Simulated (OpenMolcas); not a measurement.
# Ho⁴⁺: CASSCF and CASPT2 terms and fine-structure levels

Wanted: the level scheme of Ho⁴⁺ from active-space wave functions, then second-order correlation under several settings.

Method: state-averaged CASSCF and CASPT2, spin-orbit coupling by RASSI with atomic mean-field integrals. Code: OpenMolcas 26.06.

## (1) Starting point

* Species: Ho⁴⁺ (holmium, Z = 67, 63 electrons)
* Basis: ANO-RCC-VQZP [9s8p6d4f3g2h], 140 functions
* Scalar Hamiltonian: DKH2, point nucleus
* Inactive shells: 1s 2s 2p 3s 3p 3d 4s 4p 4d 5s 5p
* Active space: 9 electrons in 7 orbitals (4f)
* Some configurations of this space: 4f⁹
* Orbitals: optimised for the ground-state spin in each parity, averaged over all roots

The outer shells:

4f9
```
4f [↑↓][↑↓][↑ ][↑ ][↑ ][↑ ][↑ ]
```

Each step is its own input file, run in one work folder so that later steps find the files of earlier ones. Labels, J, g values, rates, χT and fits are worked out afterwards by a script from the matrices that RASSI stores.

## (2) One- and two-electron integrals

File a.inp:

```
&GATEWAY
Coord
1

Ho 0.0 0.0 0.0
Basis=ANO-RCC-VQZP
Group=XYZ
NoMove
AngMom=0.0 0.0 0.0
AMFI
&SEWARD
```

Started as:

```sh
$ OMP_NUM_THREADS=1 MOLCAS_MEM=2252 MOLCAS_PROJECT=a pymolcas a.inp > a.log
```

What it wrote:

```text
Basis set label: HO.ANO-RCC...9S8P6D4F3G2H.

      Electronic valence basis set:
      ------------------
      Associated Effective Charge  67.000000 au
      Associated Actual Charge     67.000000 au
      Nuclear Model: Point charge

      Shell  nPrim  nBasis  Cartesian Spherical Contaminant
         s      25       9        X
         p      22       8        X
         d      15       6                 X
         f      11       4                 X
         g       4       3                 X
         h       2       2                 X
                  Relativistic Douglas-Kroll-Hess integrals:
                    - DKH order of Hamiltonian: 2
                    - DKH order of Properties : 0
                  Atomic mean-field integrals
```

## (3) CASSCF: sextets of odd parity, 21 roots

File a.inp:

```
&RASSCF
FileOrb=start.orb
Symmetry=2
Spin=6
nActEl=9 0 0
Inactive=15 12
Ras2=0 7
CIRoot=21 21 1
SDav=21
CIMx=300
Iter=120 100
PrWF=0.3
OrbListing=Nothing
MaxOrb=0
Atom
>>> COPY $Project.JobIph JOB001
```

Started as:

```sh
$ OMP_NUM_THREADS=1 MOLCAS_MEM=2252 MOLCAS_PROJECT=a pymolcas a.inp > a.log
```

start.orb holds the contracted functions of the basis, ordered by shell, or the orbitals of the step before.

What it wrote, shortened:

```text
[...]
      Number of active orbitals                  7
[...]
      Spin quantum number                      2.5
[...]
      Active orbitals                            0   7
[...]
      Number of CSFs                            21
      Number of root(s) required                21
[...]
      Convergence after 10 iterations
[...]
      Natural orbitals and occupation numbers for root  1
      sym 2:   1.582952   1.582952   1.399839   1.017209   1.000000   1.017209   1.399839
      Natural orbitals and occupation numbers for root  2
      sym 2:   1.407125   1.407125   1.000000   1.014925   1.014925   1.577950   1.577950
      Natural orbitals and occupation numbers for root  3
      sym 2:   1.581213   1.581213   1.000000   1.402397   1.016390   1.402397   1.016390
::    RASSCF root number  1 Total energy: -12602.14186912
::    RASSCF root number  2 Total energy: -12602.14186912
::    RASSCF root number  3 Total energy: -12602.14186912
[...]
::    RASSCF root number 18 Total energy: -12602.10493492
::    RASSCF root number 19 Total energy: -12601.96950950
::    RASSCF root number 20 Total energy: -12601.96950950
::    RASSCF root number 21 Total energy: -12601.96950950
```

## (4) Reference wave functions, quartets of odd parity, 132 roots

File a.inp:

```
&RASSCF
FileOrb=start.orb
Symmetry=2
Spin=4
nActEl=9 0 0
Inactive=15 12
Ras2=0 7
CIRoot=132 132 1
SDav=224
CIMx=300
Iter=120 100
PrWF=0.3
OrbListing=Nothing
MaxOrb=0
Atom
CIOnly
>>> COPY $Project.JobIph JOB002
```

Started as:

```sh
$ OMP_NUM_THREADS=1 MOLCAS_MEM=2252 MOLCAS_PROJECT=a pymolcas a.inp > a.log
```

What it wrote, shortened:

```text
[...]
      Number of active orbitals                  7
[...]
      Spin quantum number                      1.5
[...]
      Active orbitals                            0   7
[...]
      Number of CSFs                           224
      Number of root(s) required               132
[...]
      Natural orbitals and occupation numbers for root  1
      sym 2:   1.373366   1.378651   1.119324   1.056359   1.227738   1.416009   1.428553
      Natural orbitals and occupation numbers for root  2
      sym 2:   1.439430   1.346433   1.093258   1.120828   1.249535   1.392063   1.358453
      Natural orbitals and occupation numbers for root  3
      sym 2:   1.442152   1.227181   1.067708   1.340037   1.348435   1.154701   1.419785
::    RASSCF root number  1 Total energy: -12602.01827402
::    RASSCF root number  2 Total energy: -12602.01827402
::    RASSCF root number  3 Total energy: -12602.01827402
[...]
::    RASSCF root number 27 Total energy: -12602.01636438
::    RASSCF root number 28 Total energy: -12602.01636438
::    RASSCF root number 29 Total energy: -12602.01636438
::    RASSCF root number 30 Total energy: -12602.01636438
```

CIOnly: the orbitals of an earlier block are kept, and only the CI is solved.

## (5) CASSCF: doublets of odd parity, 132 roots

File a.inp:

```
&RASSCF
FileOrb=start.orb
Symmetry=2
Spin=2
nActEl=9 0 0
Inactive=15 12
Ras2=0 7
CIRoot=132 132 1
SDav=490
CIMx=300
Iter=120 100
PrWF=0.3
OrbListing=Nothing
MaxOrb=0
Atom
CIOnly
>>> COPY $Project.JobIph JOB003
```

What it wrote, shortened:

```text
[...]
      Number of active orbitals                  7
[...]
      Spin quantum number                      0.5
[...]
      Active orbitals                            0   7
[...]
      Number of CSFs                           490
      Number of root(s) required               132
[...]
      Natural orbitals and occupation numbers for root  1
      sym 2:   1.162151   1.280984   1.124080   1.524752   1.066494   1.445693   1.395845
      Natural orbitals and occupation numbers for root  2
      sym 2:   1.479224   1.070147   1.187274   1.159303   1.305986   1.391510   1.406558
      Natural orbitals and occupation numbers for root  3
      sym 2:   1.054218   1.402969   1.138174   1.279861   1.329362   1.573423   1.221992
::    RASSCF root number  1 Total energy: -12601.95625237
::    RASSCF root number  2 Total energy: -12601.95625237
::    RASSCF root number  3 Total energy: -12601.95625237
[...]
::    RASSCF root number 27 Total energy: -12601.94789302
::    RASSCF root number 28 Total energy: -12601.94789302
::    RASSCF root number 29 Total energy: -12601.94789302
::    RASSCF root number 30 Total energy: -12601.94789302
```

CIOnly: the orbitals of an earlier block are kept, and only the CI is solved.

## (6) RASSI: spin-orbit coupling between the states

File a.inp:

```
&RASSI
NrOfJobIphs=3 21 108 63
1 2 3 4 5 6 7 8 9 10 11 12 13 14 15 16 17 18 19 20 21
1 2 3 4 5 6 7 8 9 10 11 12 13 14 15 16 17 18 19 20 21 22 23 24 25 26 27
28 29 30 31 32 33 34 35 36 37 38 39 40 41 42 43 44 45 46 47 48 49 50 51
52 53 54 55 56 57 58 59 60 61 62 63 64 65 66 67 68 69 70 71 72 73 74 75
76 77 78 79 80 81 82 83 84 85 86 87 88 89 90 91 92 93 94 95 96 97 98 99
100 101 102 103 104 105 106 107 108
1 2 3 4 5 6 7 8 9 10 11 12 13 14 15 16 17 18 19 20 21 22 23 24 25 26 27
28 29 30 31 32 33 34 35 36 37 38 39 40 41 42 43 44 45 46 47 48 49 50 51
52 53 54 55 56 57 58 59 60 61 62 63
IphNames
JOB001
JOB002
JOB003
EJob
SpinOrbit
DIPRint=1.0
SOCoupling=1000.0
Subsets=2
Property=9
'ANGMOM' 1 'ANGMOM' 2 'ANGMOM' 3 'MLTPL  1' 1 'MLTPL  1' 2 'MLTPL  1' 3
'AMFI' 1 'AMFI' 2 'AMFI' 3
SOProperty=3
'ANGMOM' 1 'ANGMOM' 2 'ANGMOM' 3
```

Started as:

```sh
$ OMP_NUM_THREADS=1 MOLCAS_MEM=2252 MOLCAS_PROJECT=a pymolcas a.inp > a.log
```

What it wrote, shortened:

```text
[...]
Eigenvalues of complex Hamiltonian:
   -----------------------------------
  (Shifted by EMIN (a.u.) =     -12602.1418691238)
 SO State       Relative EMIN(au)   Rel lowest level(eV)    D:o, cm**(-1)     J-value
     1            -0.0348152982        0.0000000000              0.0000         7.3
     2            -0.0348152982        0.0000000000              0.0000         7.4
     3            -0.0348152982        0.0000000000              0.0000         5.1
     4            -0.0348152982        0.0000000000              0.0000         5.9
     5            -0.0348152982        0.0000000000              0.0000         4.4
     6            -0.0348152982        0.0000000000              0.0000         6.7
     7            -0.0348152982        0.0000000000              0.0000         6.8
     8            -0.0348152982        0.0000000000              0.0000         6.4
     9            -0.0348152982        0.0000000000              0.0000         5.4
    10            -0.0348152982        0.0000000000              0.0000         6.6
    11            -0.0348152982        0.0000000000              0.0000         6.7
[...]
```

These steps took 84 s in all on 1 thread of Arm Neoverse V2, shared host.

Spin-free terms, from the roots grouped by L:

| configuration | term | E (cm⁻¹) |
| --- | --- | --- |
| 4f⁹ | ⁶H° | 0.0 |
| 4f⁹ | ⁶F° | 8106 |
| 4f⁹ | ⁴I° | 27126 |
| 4f⁹ | ⁴F° | 27448 |
| 4f⁹ | ⁴M° | 27545 |
| 4f⁹ | ⁴G°(1) | 28676 |
| 4f⁹ | ⁴K° | 32316 |
| 4f⁹ | ⁴L° | 33883 |
| 4f⁹ | ⁴D° | 35969 |
| 4f⁹ | ⁴H° | 37600 |
| 4f⁹ | ⁶P° | 37829 |

Levels with spin-orbit coupling, from the RASSI matrices grouped by J:

```tsv
Configuration	Term	J	E (cm⁻¹)	g	Leading %
4f⁹	⁶H°	15/2	0.0	1.326	94
4f⁹	⁶H°	13/2	4211	1.277	97
4f⁹	⁶H°	11/2	7189	1.203	95
4f⁹	⁶H°	9/2	9480	1.074	95
4f⁹	⁶F°	11/2	10998	1.447	96
4f⁹	⁶H°	7/2	11265	0.834	94
4f⁹	⁶H°	5/2	12635	0.304	93
4f⁹	⁶F°	9/2	12689	1.422	89
4f⁹	⁶F°	7/2	15008	1.385	92
4f⁹	⁶F°	5/2	16775	1.307	94
4f⁹	⁶F°	3/2	17757	1.071	92
4f⁹	⁶F°	1/2	18248	-0.609	91
4f⁹	⁴I°	15/2	27335	1.135	54
4f⁹	⁴F°	9/2	27866	1.307	71
4f⁹	⁴M°	21/2	30299	1.138	94
4f⁹	⁴G°(1)	11/2	30509	1.263	92
4f⁹	⁴K°	17/2	31624	1.085	40
4f⁹	⁴I°	13/2	31864	1.075	73
4f⁹	⁴M°	19/2	32363	1.088	75
4f⁹	⁴F°	7/2	33138	1.199	65
4f⁹	⁴M°	15/2	34516	0.930	55
4f⁹	⁴I°	11/2	35541	0.953	84
4f⁹	⁴M°	17/2	36509	1.058	56
4f⁹	⁴D°	3/2	37346	1.416	33
4f⁹	⁴F°	5/2	37416	1.022	53
4f⁹	⁴G°(1)	9/2	37820	1.003	40
```

The table of levels holds 26 of 64 computed; the rest, higher up, is left out.

Orbitals of the lowest block:

```csv
shell,space,energy (hartree),mean occupation,⟨r²⟩ (bohr²)
1s,inactive,-2053.1529,2.000,0.000555
2s,inactive,-349.9389,2.000,0.00908
2p,inactive,-310.9096,6.000,0.00737
3s,inactive,-81.7845,2.000,0.0600
3p,inactive,-69.5415,6.000,0.0602
3d,inactive,-53.5833,10.000,0.0506
4s,inactive,-18.7575,2.000,0.303
4p,inactive,-14.5996,6.000,0.341
4d,inactive,-8.7700,10.000,0.408
4f,RAS2,,9.000,0.656
5s,inactive,-4.0103,2.000,1.74
5p,inactive,-2.8455,6.000,2.25
```

(Continued in part 2 of 4.)
